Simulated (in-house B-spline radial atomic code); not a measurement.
**Pa⁵⁵⁺: excited configurations**

How much energy does it take to promote electrons of Pa⁵⁵⁺ to other shells? Each configuration is solved by itself and compared with the reference.

The numbers are computed with in-house B-spline radial atomic code version 1 (Dirac-Hartree-Fock, average of configuration, Fermi nucleus, basis-set limit), except any that are marked as measured or tabulated.

### Step 1. The system

| Quantity | Value |
| --- | --- |
| element | protactinium (Z = 91) |
| charge | +55 |
| electrons | 36 |
| configuration | [Ar] 3d10 4s2 4p6 |
| Hamiltonian | Dirac-Coulomb |
| nucleus | Fermi, rms radius 5.700 fm |

Outer shells as boxes (Hund's rule):

[Ar] 3d10 4s2 4p6
```
[Ar] core
3d [↑↓][↑↓][↑↓][↑↓][↑↓]
4s [↑↓]
4p [↑↓][↑↓][↑↓]
```

Settings of the run:

```ini
Z = 91
electrons = 36.0
configuration = [Ar] 3d10 4s2 4p6
hamiltonian = dirac
method = hf
spin_polarised = False
nucleus = fermi
rms_radius = 5.699522479557397
mass_number = 231
atomic_mass = 231.0358825
speed_of_light = 137.035999084
```

The reference is known from an earlier run: -24940.969253 hartree in all. Up to eight levels, counted from the top:

```
orbital  occupation  energy (eV)  <r> (bohr)
  3s1/2           2     -8348.76      0.1473
  3p1/2           2     -8000.21      0.1384
  3p3/2           4     -7126.00      0.1551
  3d3/2           4     -6586.84      0.1340
  3d5/2           6     -6408.31      0.1390
  4s1/2           2     -3949.02      0.2963
  4p1/2           2     -3781.84      0.2916
  4p3/2           4     -3492.18      0.3160
```

### Step 2. [Ar] 3d9 4s2 4p6 4f1

Settings: those of step 1 with these lines changed.

```diff
@@ -2,3 +2,3 @@
 electrons = 36.0
-configuration = [Ar] 3d10 4s2 4p6
+configuration = [Ar] 3d9 4s2 4p6 4f1
 hamiltonian = dirac
```

Results of the run (chosen fields of its result record, rounded):

```text
status: converged
scf [iteration, energy, orbital gradient]:
  - [1, -24654.5503507, 12.7]
  - [2, -24809.2668127, 1.27]
  - [3, -24811.3598493, 0.559]
  - [4, -24811.7614898, 0.246]
  - [5, -24811.8549475, 0.0302]
  - [6, -24811.8564732, 0.00015]
  - [7, -24811.8564732, 8.73e-06]
  - [8, -24811.8564732, 9.14e-08]
energy [hartree]: {"total": -24811.8564732, "kinetic": 30664.9678665, "nuclear": -59628.9454312, "coulomb": 4479.55750221, "exact_exchange": -327.436410663}
breit [hartree]: {"gaunt": 38.53728, "retardation": -3.963443, "frequency_dependence": -0.9586884}
qed [hartree]: {"self_energy": 32.36889, "uehling": -7.941128, "wichmann_kroll": 0.4174104}
recoil [hartree]: 0.03596819
total_with_corrections [hartree]: -24753.3601815
orbitals [hartree, bohr; first row names the columns]:
  - ["name", "occ", "eps", "<r>"]
  - ["1s1/2", 2.0, -4283.9102, 0.013879]
  - ["2s1/2", 2.0, -897.30509, 0.05738]
  - ["2p1/2", 2.0, -868.36727, 0.046588]
  - ["2p3/2", 4.0, -734.6263, 0.056574]
  - ["3s1/2", 2.0, -308.66991, 0.14687]
  - ["3p1/2", 2.0, -295.94797, 0.13792]
  - ["3p3/2", 4.0, -263.58688, 0.15461]
  - ["3d3/2", 3.6, -244.3447, 0.13334]
  - ["3d5/2", 5.4, -237.71168, 0.13831]
  - ["4s1/2", 2.0, -145.74841, 0.29526]
  - ["4p1/2", 2.0, -139.64488, 0.29037]
  - ["4p3/2", 4.0, -128.90275, 0.31476]
  - ["4f5/2", 0.42857, -109.18583, 0.27554]
  - ["4f7/2", 0.57143, -108.51124, 0.27844]
sum_r [bohr^k]: {"-1": 655.395, "1": 5.584406, "2": 1.352458}
energy_minus_base [hartree]: 129.11278
energy_minus_base_with_corrections [hartree]: 128.862166
```

Wall time 0.66 s (1 thread, shared host).

energy_minus_base is the energy less that of the reference run.

### Step 3. Run with [Ar] 3d10 4s2 4p5 5d1

Settings: those of step 2 with these lines changed.

```diff
@@ -2,3 +2,3 @@
 electrons = 36.0
-configuration = [Ar] 3d9 4s2 4p6 4f1
+configuration = [Ar] 3d10 4s2 4p5 5d1
 hamiltonian = dirac
```

Main fields:

```text
status: converged
scf [iteration, energy, orbital gradient]:
  - [1, -24723.2621309, 13.4]
  - [2, -24878.1567243, 1.65]
  - [3, -24880.6203931, 0.707]
  - [4, -24881.085162, 0.304]
  - [5, -24881.1898857, 0.0414]
  - [6, -24881.1919407, 0.000292]
  - [7, -24881.1919408, 4.5e-06]
  - [8, -24881.1919408, 7.16e-08]
energy [hartree]: {"total": -24881.1919408, "kinetic": 30721.3621964, "nuclear": -59787.1229347, "coulomb": 4516.90081368, "exact_exchange": -332.332016195}
breit [hartree]: {"gaunt": 38.67017, "retardation": -3.973537, "frequency_dependence": -0.9511639}
qed [hartree]: {"self_energy": 32.33842, "uehling": -7.936159, "wichmann_kroll": 0.417115}
recoil [hartree]: 0.03594681
total_with_corrections [hartree]: -24822.5911516
orbitals [hartree, bohr; first row names the columns]:
  - ["name", "occ", "eps", "<r>"]
  - ["1s1/2", 2.0, -4281.9743, 0.013879]
  - ["2s1/2", 2.0, -895.29426, 0.057402]
  - ["2p1/2", 2.0, -866.31184, 0.04661]
  - ["2p3/2", 4.0, -732.6324, 0.056614]
  - ["3s1/2", 2.0, -308.00742, 0.14722]
  - ["3p1/2", 2.0, -295.1973, 0.13843]
  - ["3p3/2", 4.0, -263.03747, 0.15523]
  - ["3d3/2", 4.0, -243.30224, 0.13388]
  - ["3d5/2", 6.0, -236.73065, 0.13888]
  - ["4s1/2", 2.0, -145.71771, 0.29567]
  - ["4p1/2", 1.6667, -139.78296, 0.2907]
  - ["4p3/2", 3.3333, -129.08708, 0.31497]
  - ["5d3/2", 0.4, -72.67909, 0.52769]
  - ["5d5/2", 0.6, -71.686157, 0.53575]
sum_r [bohr^k]: {"-1": 657.1332, "1": 5.681513, "2": 1.507049}
energy_minus_base [hartree]: 59.7773125
energy_minus_base_with_corrections [hartree]: 59.6311955
```

Run time: 0.55 s. Hardware: 1 thread, shared host.

### Step 4. Configuration [Ar] 3d10 4s1 4p6 8d1

Settings: those of step 3 with these lines changed.

```diff
@@ -2,3 +2,3 @@
 electrons = 36.0
-configuration = [Ar] 3d10 4s2 4p5 5d1
+configuration = [Ar] 3d10 4s1 4p6 8d1
 hamiltonian = dirac
```

Main fields:

```text
status: converged
scf [iteration, energy, orbital gradient]:
  - [1, -24663.3353668, 12.6]
  - [2, -24819.7121944, 1.56]
  - [3, -24821.9682505, 0.685]
  - [4, -24822.398822, 0.3]
  - [5, -24822.4978288, 0.0372]
  - [6, -24822.4995721, 0.000237]
  - [7, -24822.4995722, 5.64e-06]
  - [8, -24822.4995722, 7.92e-08]
energy [hartree]: {"total": -24822.4995722, "kinetic": 30639.8480801, "nuclear": -59597.1540345, "coulomb": 4465.66075054, "exact_exchange": -330.854368228}
breit [hartree]: {"gaunt": 38.66568, "retardation": -3.976509, "frequency_dependence": -0.962134}
qed [hartree]: {"self_energy": 32.20132, "uehling": -7.898892, "wichmann_kroll": 0.4153051}
recoil [hartree]: 0.03578547
total_with_corrections [hartree]: -24764.0190196
orbitals [hartree, bohr; first row names the columns]:
  - ["name", "occ", "eps", "<r>"]
  - ["1s1/2", 2.0, -4283.5662, 0.013879]
  - ["2s1/2", 2.0, -896.81401, 0.057407]
  - ["2p1/2", 2.0, -867.91722, 0.046605]
  - ["2p3/2", 4.0, -734.22528, 0.056607]
  - ["3s1/2", 2.0, -309.3691, 0.14731]
  - ["3p1/2", 2.0, -296.68758, 0.13825]
  - ["3p3/2", 4.0, -264.49515, 0.15496]
  - ["3d3/2", 4.0, -244.78068, 0.13382]
  - ["3d5/2", 6.0, -238.20008, 0.1388]
  - ["4s1/2", 1.0, -147.26979, 0.29515]
  - ["4p1/2", 2.0, -140.80824, 0.2905]
  - ["4p3/2", 4.0, -130.06659, 0.31486]
  - ["8d3/2", 0.4, -26.759565, 1.5175]
  - ["8d5/2", 0.6, -26.539215, 1.5305]
sum_r [bohr^k]: {"-1": 655.0449, "1": 6.682166, "2": 3.800026}
energy_minus_base [hartree]: 118.469681
energy_minus_base_with_corrections [hartree]: 118.203327
```

Wall time 0.59 s (1 thread, shared host).

### Step 5. Run with [Ar] 3d9 4s2 4p6 8f1

Settings: those of step 4 with these lines changed.

```diff
@@ -2,3 +2,3 @@
 electrons = 36.0
-configuration = [Ar] 3d10 4s1 4p6 8d1
+configuration = [Ar] 3d9 4s2 4p6 8f1
 hamiltonian = dirac
```

Main fields:

```text
status: converged
scf [iteration, energy, orbital gradient]:
  - [1, -24571.2785298, 12.7]
  - [2, -24726.4601941, 1.26]
  - [3, -24728.3093483, 0.557]
  - [4, -24728.6706447, 0.247]
  - [5, -24728.7567613, 0.0285]
  - [6, -24728.7580041, 0.000162]
  - [7, -24728.7580041, 7.9e-06]
  - [8, -24728.7580041, 1.15e-07]
energy [hartree]: {"total": -24728.7580041, "kinetic": 30583.5974543, "nuclear": -59370.7750758, "coulomb": 4384.28569086, "exact_exchange": -325.866073447}
breit [hartree]: {"gaunt": 38.51054, "retardation": -3.955904, "frequency_dependence": -0.9595911}
qed [hartree]: {"self_energy": 32.37597, "uehling": -7.942403, "wichmann_kroll": 0.4174776}
recoil [hartree]: 0.03596257
total_with_corrections [hartree]: -24670.2759527
orbitals [hartree, bohr; first row names the columns]:
  - ["name", "occ", "eps", "<r>"]
  - ["1s1/2", 2.0, -4286.778, 0.013879]
  - ["2s1/2", 2.0, -900.23482, 0.057381]
  - ["2p1/2", 2.0, -871.28477, 0.046589]
  - ["2p3/2", 4.0, -737.55476, 0.056575]
  - ["3s1/2", 2.0, -311.49442, 0.14677]
  - ["3p1/2", 2.0, -298.78598, 0.13782]
  - ["3p3/2", 4.0, -266.36991, 0.15445]
  - ["3d3/2", 3.6, -247.17605, 0.13319]
  - ["3d5/2", 5.4, -240.53193, 0.13813]
  - ["4s1/2", 2.0, -147.88652, 0.29413]
  - ["4p1/2", 2.0, -141.79464, 0.28915]
  - ["4p3/2", 4.0, -130.93784, 0.31327]
  - ["8f5/2", 0.42857, -25.7083, 1.5259]
  - ["8f7/2", 0.57143, -25.630617, 1.5311]
sum_r [bohr^k]: {"-1": 652.558, "1": 6.822868, "2": 3.891987}
energy_minus_base [hartree]: 212.211249
energy_minus_base_with_corrections [hartree]: 211.946394
```

Wall time 0.73 s (1 thread, shared host).

### Step 6. [Ne] 3s2 3p5 3d10 4s2 4p6 7s1

Settings: those of step 5 with these lines changed.

```diff
@@ -2,3 +2,3 @@
 electrons = 36.0
-configuration = [Ar] 3d9 4s2 4p6 8f1
+configuration = [Ne] 3s2 3p5 3d10 4s2 4p6 7s1
 hamiltonian = dirac
```

Main fields:

```text
status: converged
scf [iteration, energy, orbital gradient]:
  - [1, -24546.3360607, 12.7]
  - [2, -24705.4102879, 1.79]
  - [3, -24707.3885863, 0.777]
  - [4, -24707.7727718, 0.339]
  - [5, -24707.8634794, 0.0423]
  - [6, -24707.8648633, 0.000367]
  - [7, -24707.8648634, 7.3e-06]
  - [8, -24707.8648634, 1.49e-07]
energy [hartree]: {"total": -24707.8648634, "kinetic": 30527.0686573, "nuclear": -59311.5109413, "coulomb": 4401.03188944, "exact_exchange": -324.454468856}
breit [hartree]: {"gaunt": 38.22496, "retardation": -3.914453, "frequency_dependence": -0.9352818}
qed [hartree]: {"self_energy": 32.3286, "uehling": -7.940992, "wichmann_kroll": 0.4172835}
recoil [hartree]: 0.0359437
total_with_corrections [hartree]: -24649.6488029
orbitals [hartree, bohr; first row names the columns]:
  - ["name", "occ", "eps", "<r>"]
  - ["1s1/2", 2.0, -4287.095, 0.013878]
  - ["2s1/2", 2.0, -899.60172, 0.057372]
  - ["2p1/2", 2.0, -870.72503, 0.046614]
  - ["2p3/2", 4.0, -736.89703, 0.056621]
  - ["3s1/2", 2.0, -310.63495, 0.14685]
  - ["3p1/2", 1.6667, -298.33365, 0.13829]
  - ["3p3/2", 3.3333, -265.99294, 0.15505]
  - ["3d3/2", 4.0, -246.3838, 0.13331]
  - ["3d5/2", 6.0, -239.76737, 0.13826]
  - ["4s1/2", 2.0, -147.54776, 0.29425]
  - ["4p1/2", 2.0, -141.43264, 0.28892]
  - ["4p3/2", 4.0, -130.5871, 0.31293]
  - ["7s1/2", 1.0, -39.271391, 1.0713]
sum_r [bohr^k]: {"-1": 651.9068, "1": 6.355395, "2": 2.534603}
energy_minus_base [hartree]: 233.10439
energy_minus_base_with_corrections [hartree]: 232.573544
```

Wall time 0.54 s (1 thread, shared host).

### Step 7. The excitation energies

| net move | configuration | energy above the reference (eV) | with Breit, QED, recoil (eV) | largest <r> (bohr) |
| --- | --- | --- | --- | --- |
| 4p → 5d | [Ar] 3d10 4s2 4p5 5d1 | 1626.62 | 1622.65 | 0.536 |
| 4s → 8d | [Ar] 3d10 4s1 4p6 8d1 | 3223.72 | 3216.48 | 1.53 |
| 3d → 4f | [Ar] 3d9 4s2 4p6 4f1 | 3513.34 | 3506.52 | 0.315 |
| 3d → 8f | [Ar] 3d9 4s2 4p6 8f1 | 5774.56 | 5767.36 | 1.53 |
| 3p → 7s | [Ne] 3s2 3p5 3d10 4s2 4p6 7s1 | 6343.09 | 6328.65 | 1.07 |

Quantum defects of the promoted electron, δ = n − ζ/√(−2ε) with ζ = 56 and ε its orbital energy in hartree:

| promotion | δ |
| --- | --- |
| 4p → 5d | 0.336 |
| 4s → 8d | 0.326 |
| 3d → 8f | 0.184 |
| 3p → 7s | 0.681 |

What this shows: The lowest of them is 4p → 5d at 1626.62 eV and the highest 3p → 7s at 6343.09 eV. Koopmans' estimate of the ionisation threshold is 3492.18 eV; 2 configurations exceed it by over 2 % and could autoionise. These are averages over configurations, without correlation, not spectroscopic levels.
